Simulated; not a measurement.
**Te3Pt2: Se on a Te site**

Aim: put Se on a Te site into a supercell of Te3Pt2 (C2/m host), relax it, and see where its spin, its levels and any extra charge sit.

Computed with an electronic-structure code (DFT PBE, scalar-relativistic, plane waves, PAW, unless a step's input says otherwise).

**1. Starting point**

The structure is monoclinic, space group C2/m (No. 12). Conventional cell: a = 6.958 Å, b = 4.018 Å, c = 17.915 Å, α = 90.00°, β = 97.50°, γ = 90.00°. Around Te (site symmetry m) lie 3 Pt at 2.70 to 2.71 Å. Te (site symmetry m) is surrounded by 3 Pt at 2.62 Å. Te (site symmetry m) has 3 Pt at 2.69 Å in its first shell of neighbours. Pt (site symmetry m) has 6 Te at 2.69 to 2.71 Å in its first shell of neighbours. Pt (site symmetry m) has 3 Te at 2.62 Å and 3 Pt at 2.75 Å in its first shell of neighbours.

Cell or atoms stand a little off a more symmetric structure (R-3m at a tolerance of 0.3 Å), so results at this geometry aren't those of that ideal crystal.

Coordinates:

```
CELL_PARAMETERS angstrom
6.95792 -4.01754 0.00000
6.95792 4.01754 0.00000
-2.33708 0.00000 17.76214
ATOMIC_POSITIONS crystal
Te 0.12184 0.12184 0.73273
Te 0.12184 0.62184 0.73273
Te 0.62184 0.12184 0.73273
Te 0.62184 0.62184 0.73273
Te 0.48128 0.48128 0.89012
Te 0.48128 0.98128 0.89012
Te 0.98128 0.48128 0.89012
Te 0.98128 0.98128 0.89012
Te 0.42883 0.42883 0.57760
Te 0.42883 0.92883 0.57760
Te 0.92883 0.42883 0.57760
Te 0.92883 0.92883 0.57760
Te 0.37816 0.37816 0.26727
Te 0.37816 0.87816 0.26727
Te 0.87816 0.37816 0.26727
Te 0.87816 0.87816 0.26727
Te 0.01872 0.01872 0.10988
Te 0.01872 0.51872 0.10988
Te 0.51872 0.01872 0.10988
Te 0.51872 0.51872 0.10988
Te 0.07117 0.07117 0.42240
Te 0.07117 0.57117 0.42240
Te 0.57117 0.07117 0.42240
Te 0.57117 0.57117 0.42240
Pt 0.27517 0.27517 0.65428
Pt 0.27517 0.77517 0.65428
Pt 0.77517 0.27517 0.65428
Pt 0.77517 0.77517 0.65428
Pt 0.22483 0.22483 0.34572
Pt 0.22483 0.72483 0.34572
Pt 0.72483 0.22483 0.34572
Pt 0.72483 0.72483 0.34572
Pt 0.17385 0.17385 0.04173
Pt 0.17385 0.67385 0.04173
Pt 0.67385 0.17385 0.04173
Pt 0.67385 0.67385 0.04173
Pt 0.32615 0.32615 0.95827
Pt 0.32615 0.82615 0.95827
Pt 0.82615 0.32615 0.95827
Pt 0.82615 0.82615 0.95827
```

The runs take a perfect supercell of 40 atoms; the defect goes to fractional position (0.122, 0.122, 0.733).

**2. The perfect supercell**

The input, input.yaml:

```yaml
crystal:
  lattice:
    - [6.957918, -4.017536, 0.0]
    - [6.957918, 4.017536, 0.0]
    - [-2.337081, 0.0, 17.762142]
  atoms:
    - { symbol: Te, position: [0.12184, 0.12184, 0.732728] }
    - { symbol: Te, position: [0.12184, 0.62184, 0.732728] }
    - { symbol: Te, position: [0.62184, 0.12184, 0.732728] }
    - { symbol: Te, position: [0.62184, 0.62184, 0.732728] }
    - { symbol: Te, position: [0.481278, 0.481278, 0.890117] }
    - { symbol: Te, position: [0.481278, 0.981278, 0.890117] }
    - { symbol: Te, position: [0.981278, 0.481278, 0.890117] }
    - { symbol: Te, position: [0.981278, 0.981278, 0.890117] }
    - { symbol: Te, position: [0.428833, 0.428833, 0.577602] }
    - { symbol: Te, position: [0.428833, 0.928833, 0.577602] }
    - { symbol: Te, position: [0.928833, 0.428833, 0.577602] }
    - { symbol: Te, position: [0.928833, 0.928833, 0.577602] }
    - { symbol: Te, position: [0.37816, 0.37816, 0.267272] }
    - { symbol: Te, position: [0.37816, 0.87816, 0.267272] }
    - { symbol: Te, position: [0.87816, 0.37816, 0.267272] }
    - { symbol: Te, position: [0.87816, 0.87816, 0.267272] }
    - { symbol: Te, position: [0.018722, 0.018722, 0.109883] }
    - { symbol: Te, position: [0.018722, 0.518722, 0.109883] }
    - { symbol: Te, position: [0.518722, 0.018722, 0.109883] }
    - { symbol: Te, position: [0.518722, 0.518722, 0.109883] }
    - { symbol: Te, position: [0.071167, 0.071167, 0.422398] }
    - { symbol: Te, position: [0.071167, 0.571167, 0.422398] }
    - { symbol: Te, position: [0.571167, 0.071167, 0.422398] }
    - { symbol: Te, position: [0.571167, 0.571167, 0.422398] }
    - { symbol: Pt, position: [0.275172, 0.275172, 0.654279] }
    - { symbol: Pt, position: [0.275172, 0.775172, 0.654279] }
    - { symbol: Pt, position: [0.775172, 0.275172, 0.654279] }
    - { symbol: Pt, position: [0.775172, 0.775172, 0.654279] }
    - { symbol: Pt, position: [0.224828, 0.224828, 0.345721] }
    - { symbol: Pt, position: [0.224828, 0.724828, 0.345721] }
    - { symbol: Pt, position: [0.724828, 0.224828, 0.345721] }
    - { symbol: Pt, position: [0.724828, 0.724828, 0.345721] }
    - { symbol: Pt, position: [0.173852, 0.173852, 0.041732] }
    - { symbol: Pt, position: [0.173852, 0.673852, 0.041732] }
    - { symbol: Pt, position: [0.673852, 0.173852, 0.041732] }
    - { symbol: Pt, position: [0.673852, 0.673852, 0.041732] }
    - { symbol: Pt, position: [0.326148, 0.326148, 0.958268] }
    - { symbol: Pt, position: [0.326148, 0.826148, 0.958268] }
    - { symbol: Pt, position: [0.826148, 0.326148, 0.958268] }
    - { symbol: Pt, position: [0.826148, 0.826148, 0.958268] }
basis:
  ecutwfc: 420
  fft_grid_basis: typed
kpoints:
  mp_grid: { grid: [2, 2, 1] }
hamiltonian:
  xc: pbe
  pseudopotentials: { kind: paw }
scf:
  occupations: { method: gaussian, width: 0.05 }
output:
  forces: true
  stress: false
  eigenvalues: true
  bader: false
  write_density: true
  volumetric_format: npy
```

Launch:

```bash
$ dft run input.yaml --threads 8 --pin off --max-ram 16384MiB --backend cpu --events-out ev --progress --plain --runs-dir out
```

The log of the run (excerpt; [...] marks lines left out):

```text
Warning: RAYON_NUM_THREADS=8 ignored (pool sized by the plan → 8); use --threads N
[...]
Pseudopotentials: kind: paw
Pseudopotential: Te, paw, valence charge 16, recommended cutoff 420 eV (normal), Te.paw
Pseudopotential: Pt, paw, valence charge 18, recommended cutoff 420 eV (normal), Pt.paw
Functional definition: PBE
[...]
Crystal: 40 atoms, lattice volume = 993.035 Å³
Basis set: ecut = 420 eV, 19463 PW (Γ), exchange–correlation on 108×108×240 points (8 copies of the dense FFT grid, shifted against one another)
Bands: 404, of which v1, the nominal top of the filled ones, is band 336 counted from 1 (335 counted from 0)
Symmetry: 16 space group operations
[...]
SCF converged after 10 iterations
Free energy (F): -367901.938116 eV
[...]
E sigma→0 (E₀):  -367901.916046 eV
Entropy (-TS):   -0.044140 eV (-1.103 meV/atom)
Fermi energy:    13.091723 eV
[...]
--- Forces (eV/Å), atoms counted from 1 ---
  atom   1  Te    -0.04556078     0.00000000     0.11271438
  atom   2  Te    -0.04556078    -0.00000000     0.11271438
  atom   3  Te    -0.04556078    -0.00000000     0.11271438
  atom   4  Te    -0.04556078    -0.00000000     0.11271438
  atom   5  Te     0.02786925    -0.00000000    -0.43379208
  atom   6  Te     0.02786925    -0.00000000    -0.43379208
  atom   7  Te     0.02786925     0.00000000    -0.43379208
  atom   8  Te     0.02786925     0.00000000    -0.43379208
[...]
--- Band table (eV) ---
[...]
```

Wall time 12 s (8 threads of Arm Neoverse V2, shared host); peak memory 4.9 GiB.

(Continued in part 2 of 3.)
